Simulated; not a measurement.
# GaSiHO (singlet): PBE, BLYP, r2SCAN, PBE0, B3LYP, wB97M-V, B2PLYP over vertical spin and charge gaps and displaced geometries, cc-pVDZ

How well do these functionals follow the top wave-function level for GaSiHO (singlet) over vertical spin and charge gaps and displaced geometries?

Computed with an electronic-structure code, Gaussian basis. Level: cc-pVDZ, all electrons in the functionals, frozen cores in the correlation of double hybrids and RPA.

The runs, in order: PBE, BLYP, r2SCAN, PBE0, B3LYP, wB97M-V, B2PLYP, at charge 0, singlet; charge 0, triplet; charge 1, doublet; displaced geometry v1; displaced geometry v2 (not every functional at every point).

23 further runs of the same task are left out: 2 for a known fault of the program, 15 that didn't finish, 6 set aside as unsound or not needed.

## Step 1: The system

The geometry is a PBE0/def2-TZVP stationary point (not a proven minimum). No spin-orbit coupling is included. The filled d shell of Ga may be among the frozen orbitals whatever the setting's name suggests; the logs give the count.

4 atoms, charge 0, spin multiplicity 1.

Atoms are counted from 1 here; the program's logs count them from 0.

Bond lengths: O1–Ga2 1.730 Å, O1–H4 0.950 Å, Ga2–Si3 2.335 Å. Angles: Ga2–O1–H4 180.0°, O1–Ga2–Si3 180.0°.

No dispersion term is added; wB97M-V holds VV10 nonlocal correlation. B3LYP takes the VWN-RPA correlation.

The geometry shown and the zero of energy belong to the point charge 0, singlet. The yardstick, UCCSD(T), and other wave-function levels (R restricted, U unrestricted, valence and pair active spaces) come from earlier runs.

## Step 2: PBE, charge 0, singlet

The input, in.yaml:

```yaml
crystal:
  periodic: [false, false, false]
  atoms:
    - {symbol: O, position_ang: [0.000000, 0.000000, 1.211275]}
    - {symbol: Ga, position_ang: [0.000000, 0.000000, -0.518425]}
    - {symbol: Si, position_ang: [0.000000, 0.000000, -2.853625]}
    - {symbol: H, position_ang: [0.000000, 0.000000, 2.160775]}
basis:
  gaussian: {orbitals: cc-pVDZ}
magnetization: {spin_polarized: true, initial_magnetization: 0}
hamiltonian: {xc: {name: PBE}}
output: {orbitals: {seedname: orbitals}}
```

The run is started by

```
$ dft run in.yaml --threads 1 --pin off --events-out ev --progress --plain --max-ram 2393MiB
```

Output (excerpt; [...] marks lines left out):

```text
Functional definition: PBE
  name "PBE"
  cite "Perdew, Burke & Ernzerhof, Phys. Rev. Lett. 77, 3865 (1996) doi:10.1103/PhysRevLett.77.3865"
  parent pbe
[...]
809 factors; their error is unknown
[...]
mean field -62302.34003662 eV, -2289.5687663030 hartree, gradient 4.7e-5 eV, S^2 1.006997; 11 other end points of the search recorded, 0 dependent functions left out
reference -62302.34006788 eV, -2289.5687674517 hartree; 27, 27 occupied and 37, 37 virtual orbitals, 809 factors
Total energy: -62302.34006788 eV, -2289.5687674517 hartree
```

It took 26 s on 1 thread of Arm Neoverse N1, shared host.

From the report: ⟨S²⟩ of the determinant 1.007 (pure singlet: 0.00). The determinant is far from a pure spin state, so its energy mixes those of several spin states (harmless only where they are near-degenerate, as at dissociation).

## Step 3: PBE, charge 0, triplet

in.yaml, as its differences from that of step 2:

```diff
@@ -9,3 +9,3 @@
   gaussian: {orbitals: cc-pVDZ}
-magnetization: {spin_polarized: true, initial_magnetization: 0}
+magnetization: {spin_polarized: true, initial_magnetization: 2}
 hamiltonian: {xc: {name: PBE}}
```

Same command.

Output (excerpt; [...] marks lines left out):

```text
Functional definition: PBE
  name "PBE"
  cite "Perdew, Burke & Ernzerhof, Phys. Rev. Lett. 77, 3865 (1996) doi:10.1103/PhysRevLett.77.3865"
  parent pbe
[...]
809 factors; their error is unknown
[...]
mean field -62302.57266676 eV, -2289.5773153027 hartree, gradient 8.1e-6 eV, S^2 2.005329; 0 other end points of the search recorded, 0 dependent functions left out
reference -62302.57269899 eV, -2289.5773164874 hartree; 28, 26 occupied and 36, 38 virtual orbitals, 809 factors
Total energy: -62302.57269899 eV, -2289.5773164874 hartree
```

Run time: 3.7 s. Hardware: 1 thread of Arm Neoverse N1, shared host.

From the report: ⟨S²⟩ of the determinant 2.005 (pure triplet: 2.00).

From charge 0, singlet: -22.4 kJ/mol.

## Step 4: PBE, charge 1, doublet

in.yaml, as its differences from that of step 3:

```diff
@@ -9,3 +9,4 @@
   gaussian: {orbitals: cc-pVDZ}
-magnetization: {spin_polarized: true, initial_magnetization: 2}
+total_charge: 1
+magnetization: {spin_polarized: true, initial_magnetization: 1}
 hamiltonian: {xc: {name: PBE}}
```

The command is unchanged.

Output (excerpt; [...] marks lines left out):

```text
Functional definition: PBE
  name "PBE"
  cite "Perdew, Burke & Ernzerhof, Phys. Rev. Lett. 77, 3865 (1996) doi:10.1103/PhysRevLett.77.3865"
  parent pbe
[...]
809 factors; their error is unknown
[...]
mean field -62294.97796494 eV, -2289.2982151590 hartree, gradient 3.2e-5 eV, S^2 0.753867; 6 other end points of the search recorded, 0 dependent functions left out
reference -62294.97800077 eV, -2289.2982164756 hartree; 27, 26 occupied and 37, 38 virtual orbitals, 809 factors
Total energy: -62294.97800077 eV, -2289.2982164756 hartree
```

It took 14 s on 1 thread of Arm Neoverse N1, shared host.

From the report: ⟨S²⟩ of the determinant 0.754 (pure doublet: 0.75).

From charge 0, singlet: +710.3 kJ/mol.

## Step 5: PBE, displaced geometry v1

The input, in.yaml:

```yaml
crystal:
  periodic: [false, false, false]
  atoms:
    - {symbol: O, position_ang: [0.002337, -0.001845, 1.233496]}
    - {symbol: Ga, position_ang: [0.001504, -0.017987, -0.507357]}
    - {symbol: Si, position_ang: [0.049468, 0.041323, -2.885170]}
    - {symbol: H, position_ang: [-0.053309, -0.021491, 2.159032]}
basis:
  gaussian: {orbitals: cc-pVDZ}
magnetization: {spin_polarized: true, initial_magnetization: 0}
hamiltonian: {xc: {name: PBE}}
output: {orbitals: {seedname: orbitals}}
```

Same command.

Output (excerpt; [...] marks lines left out):

```text
Functional definition: PBE
  name "PBE"
  cite "Perdew, Burke & Ernzerhof, Phys. Rev. Lett. 77, 3865 (1996) doi:10.1103/PhysRevLett.77.3865"
  parent pbe
[...]
809 factors; their error is unknown
[...]
mean field -62302.32096383 eV, -2289.5680653910 hartree, gradient 1.4e-6 eV, S^2 1.007089; 7 other end points of the search recorded, 0 dependent functions left out
reference -62302.32099511 eV, -2289.5680665404 hartree; 27, 27 occupied and 37, 37 virtual orbitals, 809 factors
Total energy: -62302.32099511 eV, -2289.5680665404 hartree
```

It took 2.7 min on 1 thread of Arm Neoverse N1, shared host.

From the report: ⟨S²⟩ of the determinant 1.007 (pure singlet: 0.00). The determinant is far from a pure spin state, so its energy mixes those of several spin states (harmless only where they are near-degenerate, as at dissociation).

From charge 0, singlet: +1.8 kJ/mol.

## Step 6: BLYP, charge 0, singlet

The input, in.yaml:

```yaml
crystal:
  periodic: [false, false, false]
  atoms:
    - {symbol: O, position_ang: [0.000000, 0.000000, 1.211275]}
    - {symbol: Ga, position_ang: [0.000000, 0.000000, -0.518425]}
    - {symbol: Si, position_ang: [0.000000, 0.000000, -2.853625]}
    - {symbol: H, position_ang: [0.000000, 0.000000, 2.160775]}
basis:
  gaussian: {orbitals: cc-pVDZ}
magnetization: {spin_polarized: true, initial_magnetization: 0}
hamiltonian: {xc: {name: BLYP}}
```

Same command.

Output (excerpt; [...] marks lines left out):

```text
Functional definition: BLYP
  name "BLYP"
  cite "Becke, Phys. Rev. A 38, 3098 (1988) doi:10.1103/PhysRevA.38.3098"
  cite "Lee, Yang & Parr, Phys. Rev. B 37, 785 (1988) doi:10.1103/PhysRevB.37.785"
[...]
809 factors; their error is unknown
[...]
mean field -62318.09329525 eV, -2290.1476878795 hartree, gradient 1.1e-5 eV, S^2 1.005283; 9 other end points of the search recorded, 0 dependent functions left out
reference -62318.09356177 eV, -2290.1476976739 hartree; 27, 27 occupied and 37, 37 virtual orbitals, 809 factors
Total energy: -62318.09356177 eV, -2290.1476976739 hartree
```

Wall time 26 s (1 thread of Arm Neoverse N1, shared host).

From the report: ⟨S²⟩ of the determinant 1.005 (pure singlet: 0.00). The determinant is far from a pure spin state, so its energy mixes those of several spin states (harmless only where they are near-degenerate, as at dissociation).

## Step 7: BLYP, displaced geometry v1

The input, in.yaml:

```yaml
crystal:
  periodic: [false, false, false]
  atoms:
    - {symbol: O, position_ang: [0.002337, -0.001845, 1.233496]}
    - {symbol: Ga, position_ang: [0.001504, -0.017987, -0.507357]}
    - {symbol: Si, position_ang: [0.049468, 0.041323, -2.885170]}
    - {symbol: H, position_ang: [-0.053309, -0.021491, 2.159032]}
basis:
  gaussian: {orbitals: cc-pVDZ}
magnetization: {spin_polarized: true, initial_magnetization: 0}
hamiltonian: {xc: {name: BLYP}}
```

Same command.

Output (excerpt; [...] marks lines left out):

```text
Functional definition: BLYP
  name "BLYP"
  cite "Becke, Phys. Rev. A 38, 3098 (1988) doi:10.1103/PhysRevA.38.3098"
  cite "Lee, Yang & Parr, Phys. Rev. B 37, 785 (1988) doi:10.1103/PhysRevB.37.785"
[...]
809 factors; their error is unknown
[...]
mean field -62318.08622030 eV, -2290.1474278802 hartree, gradient 1.4e-7 eV, S^2 1.005366; 7 other end points of the search recorded, 0 dependent functions left out
reference -62318.08648592 eV, -2290.1474376413 hartree; 27, 27 occupied and 37, 37 virtual orbitals, 809 factors
Total energy: -62318.08648592 eV, -2290.1474376413 hartree
```

It took 2.6 min on 1 thread of Arm Neoverse N1, shared host.

From the report: ⟨S²⟩ of the determinant 1.005 (pure singlet: 0.00). The determinant is far from a pure spin state, so its energy mixes those of several spin states (harmless only where they are near-degenerate, as at dissociation).

From charge 0, singlet: +0.7 kJ/mol.

## Step 8: r2SCAN, charge 0, singlet

The input, in.yaml:

```yaml
crystal:
  periodic: [false, false, false]
  atoms:
    - {symbol: O, position_ang: [0.000000, 0.000000, 1.211275]}
    - {symbol: Ga, position_ang: [0.000000, 0.000000, -0.518425]}
    - {symbol: Si, position_ang: [0.000000, 0.000000, -2.853625]}
    - {symbol: H, position_ang: [0.000000, 0.000000, 2.160775]}
basis:
  gaussian: {orbitals: cc-pVDZ}
magnetization: {spin_polarized: true, initial_magnetization: 0}
hamiltonian: {xc: {name: r2SCAN}}
```

Launched as before.

Output (excerpt; [...] marks lines left out):

```text
Functional definition: r2SCAN
  name "r2SCAN"
  cite "Furness, Kaplan, Ning, Perdew & Sun, J. Phys. Chem. Lett. 11, 8208 (2020) doi:10.1021/acs.jpclett.0c02405"
  cite "Furness, Kaplan, Ning, Perdew & Sun, J. Phys. Chem. Lett. 11, 9248 (2020) doi:10.1021/acs.jpclett.0c03077"
  parent r2scan
[...]
809 factors; their error is unknown
[...]
mean field -62314.35128298 eV, -2290.0101714653 hartree, gradient 5.1e-5 eV, S^2 1.013531; 7 other end points of the search recorded, 0 dependent functions left out
reference -62314.35129573 eV, -2290.0101719338 hartree; 27, 27 occupied and 37, 37 virtual orbitals, 809 factors
Total energy: -62314.35129573 eV, -2290.0101719338 hartree
```

It took 42 s on 1 thread of Arm Neoverse N1, shared host.

From the report: ⟨S²⟩ of the determinant 1.014 (pure singlet: 0.00). The determinant is far from a pure spin state, so its energy mixes those of several spin states (harmless only where they are near-degenerate, as at dissociation).

## Step 9: r2SCAN, charge 0, triplet

in.yaml, as its differences from that of step 8:

```diff
@@ -9,3 +9,4 @@
   gaussian: {orbitals: cc-pVDZ}
-magnetization: {spin_polarized: true, initial_magnetization: 0}
+magnetization: {spin_polarized: true, initial_magnetization: 2}
 hamiltonian: {xc: {name: r2SCAN}}
+output: {forces: true}
```

Launched as before.

Output:

```text
Functional definition: r2SCAN
  name "r2SCAN"
  cite "Furness, Kaplan, Ning, Perdew & Sun, J. Phys. Chem. Lett. 11, 8208 (2020) doi:10.1021/acs.jpclett.0c02405"
  cite "Furness, Kaplan, Ning, Perdew & Sun, J. Phys. Chem. Lett. 11, 9248 (2020) doi:10.1021/acs.jpclett.0c03077"
  parent r2scan
  parameter k0 = 0.174
  parameter k1 = 0.065
  parameter a1 = 4.9479
  exchange = r2scan_x(k0 = k0, k1 = k1, a1 = a1)
  correlation = r2scan_c
809 factors; their error is unknown
mean field evaluation 1: about -62308.9298 eV, gradient 3.9e1 eV
mean field evaluation 2: about -62211.5911 eV, gradient 1.3e2 eV
mean field evaluation 4: about -62312.3513 eV, gradient 1.5e1 eV
mean field evaluation 8: about -62314.5640 eV, gradient 1.3e-1 eV
mean field evaluation 16: about -62314.5404 eV, gradient 6.4e-5 eV
mean field -62314.54037448 eV, -2290.0171204498 hartree, gradient 6.4e-5 eV, S^2 2.011789; 0 other end points of the search recorded, 0 dependent functions left out
the calculation of the forces begins
reference -62314.54038756 eV, -2290.0171209304 hartree; 28, 26 occupied and 36, 38 virtual orbitals, 809 factors
Total energy: -62314.54038756 eV, -2290.0171209304 hartree
Atom 0 at     0.000000     0.000000     1.211275 Å, force    -0.000000    -0.000000    -0.086226 eV/Å
Atom 1 at     0.000000     0.000000    -0.518425 Å, force    -0.000000     0.000000    -0.273897 eV/Å
Atom 2 at     0.000000     0.000000    -2.853625 Å, force     0.000000    -0.000000    -0.039550 eV/Å
Atom 3 at     0.000000     0.000000     2.160775 Å, force     0.000000     0.000000     0.399673 eV/Å
Dipole moment:     0.000000     0.000000     0.585073 e Å
```

It took 12 s on 1 thread of Arm Neoverse N1, shared host.

From the report: ⟨S²⟩ of the determinant 2.012 (pure triplet: 2.00).

From charge 0, singlet: -18.2 kJ/mol.

## Step 10: r2SCAN, charge 1, doublet

in.yaml, as its differences from that of step 9:

```diff
@@ -9,4 +9,4 @@
   gaussian: {orbitals: cc-pVDZ}
-magnetization: {spin_polarized: true, initial_magnetization: 2}
+total_charge: 1
+magnetization: {spin_polarized: true, initial_magnetization: 1}
 hamiltonian: {xc: {name: r2SCAN}}
-output: {forces: true}
```

Same command.

Output (excerpt; [...] marks lines left out):

```text
Functional definition: r2SCAN
  name "r2SCAN"
  cite "Furness, Kaplan, Ning, Perdew & Sun, J. Phys. Chem. Lett. 11, 8208 (2020) doi:10.1021/acs.jpclett.0c02405"
  cite "Furness, Kaplan, Ning, Perdew & Sun, J. Phys. Chem. Lett. 11, 9248 (2020) doi:10.1021/acs.jpclett.0c03077"
  parent r2scan
[...]
809 factors; their error is unknown
[...]
mean field -62306.76368298 eV, -2289.7313323084 hartree, gradient 2.2e-5 eV, S^2 0.757035; 2 other end points of the search recorded, 0 dependent functions left out
reference -62306.76369697 eV, -2289.7313328224 hartree; 27, 26 occupied and 37, 38 virtual orbitals, 809 factors
Total energy: -62306.76369697 eV, -2289.7313328224 hartree
```

Run time: 17 s. Hardware: 1 thread of Arm Neoverse N1, shared host.

From the report: ⟨S²⟩ of the determinant 0.757 (pure doublet: 0.75).

From charge 0, singlet: +732.1 kJ/mol.

## Step 11: r2SCAN, displaced geometry v1

The input, in.yaml:

```yaml
crystal:
  periodic: [false, false, false]
  atoms:
    - {symbol: O, position_ang: [0.002337, -0.001845, 1.233496]}
    - {symbol: Ga, position_ang: [0.001504, -0.017987, -0.507357]}
    - {symbol: Si, position_ang: [0.049468, 0.041323, -2.885170]}
    - {symbol: H, position_ang: [-0.053309, -0.021491, 2.159032]}
basis:
  gaussian: {orbitals: cc-pVDZ}
magnetization: {spin_polarized: true, initial_magnetization: 0}
hamiltonian: {xc: {name: r2SCAN}}
output: {forces: true}
```

Launched as before.

Output:

```text
Functional definition: r2SCAN
  name "r2SCAN"
  cite "Furness, Kaplan, Ning, Perdew & Sun, J. Phys. Chem. Lett. 11, 8208 (2020) doi:10.1021/acs.jpclett.0c02405"
  cite "Furness, Kaplan, Ning, Perdew & Sun, J. Phys. Chem. Lett. 11, 9248 (2020) doi:10.1021/acs.jpclett.0c03077"
  parent r2scan
  parameter k0 = 0.174
  parameter k1 = 0.065
  parameter a1 = 4.9479
  exchange = r2scan_x(k0 = k0, k1 = k1, a1 = a1)
  correlation = r2scan_c
809 factors; their error is unknown
mean field evaluation 1: about -62307.6112 eV, gradient 4.0e1 eV
mean field evaluation 2: about -62198.9461 eV, gradient 1.3e2 eV
mean field evaluation 4: about -62309.6706 eV, gradient 1.9e1 eV
mean field evaluation 8: about -62313.3845 eV, gradient 1.3e0 eV
mean field evaluation 16: about -62314.3499 eV, gradient 9.6e-2 eV
mean field evaluation 32: about -62314.3237 eV, gradient 5.7e-3 eV
mean field evaluation 64: about -62314.3237 eV, gradient 1.7e-5 eV
mean field evaluation 96: about -62314.3237 eV, gradient 6.1e-3 eV
mean field evaluation 128: about -62314.3237 eV, gradient 7.5e-6 eV
mean field -62314.32374808 eV, -2290.0091595763 hartree, gradient 1.1e-10 eV, S^2 1.013694; 6 other end points of the search recorded, 0 dependent functions left out
the calculation of the forces begins
reference -62314.32376085 eV, -2290.0091600457 hartree; 27, 27 occupied and 37, 37 virtual orbitals, 809 factors
Total energy: -62314.32376085 eV, -2290.0091600457 hartree
Atom 0 at     0.002337    -0.001845     1.233496 Å, force     0.181312     0.071853    -1.775857 eV/Å
Atom 1 at     0.001504    -0.017987    -0.507357 Å, force    -0.015224     0.010694    -0.334246 eV/Å
Atom 2 at     0.049468     0.041323    -2.885170 Å, force    -0.008792    -0.015840     0.333439 eV/Å
Atom 3 at    -0.053309    -0.021491     2.159032 Å, force    -0.157296    -0.066706     1.776664 eV/Å
Dipole moment:    -0.030230    -0.019824     0.530859 e Å
```

Run time: 4.3 min. Hardware: 1 thread of Arm Neoverse N1, shared host.

From the report: ⟨S²⟩ of the determinant 1.014 (pure singlet: 0.00). The determinant is far from a pure spin state, so its energy mixes those of several spin states (harmless only where they are near-degenerate, as at dissociation).

From charge 0, singlet: +2.7 kJ/mol.

## Step 12: r2SCAN, displaced geometry v2

The input, in.yaml:

```yaml
crystal:
  periodic: [false, false, false]
  atoms:
    - {symbol: O, position_ang: [0.064568, 0.023749, 1.202116]}
    - {symbol: Ga, position_ang: [-0.100306, 0.032123, -0.515990]}
    - {symbol: Si, position_ang: [-0.023685, -0.000301, -2.859370]}
    - {symbol: H, position_ang: [0.059423, -0.055571, 2.173244]}
basis:
  gaussian: {orbitals: cc-pVDZ}
magnetization: {spin_polarized: true, initial_magnetization: 0}
hamiltonian: {xc: {name: r2SCAN}}
output: {forces: true}
```

The command is unchanged.

Output:

```text
Functional definition: r2SCAN
  name "r2SCAN"
  cite "Furness, Kaplan, Ning, Perdew & Sun, J. Phys. Chem. Lett. 11, 8208 (2020) doi:10.1021/acs.jpclett.0c02405"
  cite "Furness, Kaplan, Ning, Perdew & Sun, J. Phys. Chem. Lett. 11, 9248 (2020) doi:10.1021/acs.jpclett.0c03077"
  parent r2scan
  parameter k0 = 0.174
  parameter k1 = 0.065
  parameter a1 = 4.9479
  exchange = r2scan_x(k0 = k0, k1 = k1, a1 = a1)
  correlation = r2scan_c
809 factors; their error is unknown
mean field evaluation 1: about -62307.8025 eV, gradient 3.9e1 eV
mean field evaluation 2: about -62204.0407 eV, gradient 1.3e2 eV
mean field evaluation 4: about -62310.0630 eV, gradient 1.8e1 eV
mean field evaluation 8: about -62313.4068 eV, gradient 1.3e0 eV
mean field evaluation 16: about -62314.3705 eV, gradient 3.9e-2 eV
mean field evaluation 32: about -62314.3447 eV, gradient 5.0e-6 eV
mean field evaluation 64: about -62314.3447 eV, gradient 2.9e-5 eV
mean field evaluation 96: about -62314.3447 eV, gradient 4.6e-4 eV
mean field evaluation 128: about -62314.3447 eV, gradient 4.7e-4 eV
mean field -62314.34471846 eV, -2290.0099302237 hartree, gradient 2.2e-10 eV, S^2 1.013627; 11 other end points of the search recorded, 0 dependent functions left out
the calculation of the forces begins
reference -62314.34473123 eV, -2290.0099306930 hartree; 27, 27 occupied and 37, 37 virtual orbitals, 809 factors
Total energy: -62314.34473123 eV, -2290.0099306930 hartree
Atom 0 at     0.064568     0.023749     1.202116 Å, force     0.152332     0.024729     1.388207 eV/Å
Atom 1 at    -0.100306     0.032123    -0.515990 Å, force    -0.028124    -0.054092    -0.536560 eV/Å
Atom 2 at    -0.023685    -0.000301    -2.859370 Å, force    -0.031835     0.010950     0.059381 eV/Å
Atom 3 at     0.059423    -0.055571     2.173244 Å, force    -0.092373     0.018413    -0.911028 eV/Å
Dipole moment:    -0.036331    -0.024686     0.572960 e Å
```

It took 3.6 min on 1 thread of Arm Neoverse N1, shared host.

From the report: ⟨S²⟩ of the determinant 1.014 (pure singlet: 0.00). The determinant is far from a pure spin state, so its energy mixes those of several spin states (harmless only where they are near-degenerate, as at dissociation).

From charge 0, singlet: +0.6 kJ/mol.

## Step 13: PBE0, charge 0, singlet

The input, in.yaml:

```yaml
crystal:
  periodic: [false, false, false]
  atoms:
    - {symbol: O, position_ang: [0.000000, 0.000000, 1.211275]}
    - {symbol: Ga, position_ang: [0.000000, 0.000000, -0.518425]}
    - {symbol: Si, position_ang: [0.000000, 0.000000, -2.853625]}
    - {symbol: H, position_ang: [0.000000, 0.000000, 2.160775]}
basis:
  gaussian: {orbitals: cc-pVDZ}
magnetization: {spin_polarized: true, initial_magnetization: 0}
hamiltonian: {xc: {name: PBE0}}
output: {orbitals: {seedname: orbitals}}
```

The command is unchanged.

Output (excerpt; [...] marks lines left out):

```text
Functional definition: PBE0
  name "PBE0"
  cite "Adamo & Barone, J. Chem. Phys. 110, 6158 (1999) doi:10.1063/1.478522"
  cite "Perdew, Burke & Ernzerhof, Phys. Rev. Lett. 77, 3865 (1996) doi:10.1103/PhysRevLett.77.3865"
  parent pbe
[...]
680 factors; integrals over basis functions are off by at most 1.4e-3 eV
[...]
mean field -62304.01527686 eV, -2289.6303302464 hartree, gradient 8.5e-5 eV, S^2 1.009103; 5 other end points of the search recorded, 0 dependent functions left out
reference -62304.01530057 eV, -2289.6303311175 hartree; 27, 27 occupied and 37, 37 virtual orbitals, 680 factors
Total energy: -62304.01530057 eV, -2289.6303311175 hartree
```

It took 23 s on 1 thread of Arm Neoverse N1, shared host.

From the report: ⟨S²⟩ of the determinant 1.009 (pure singlet: 0.00). The determinant is far from a pure spin state, so its energy mixes those of several spin states (harmless only where they are near-degenerate, as at dissociation).

[end of part 1 of 3]
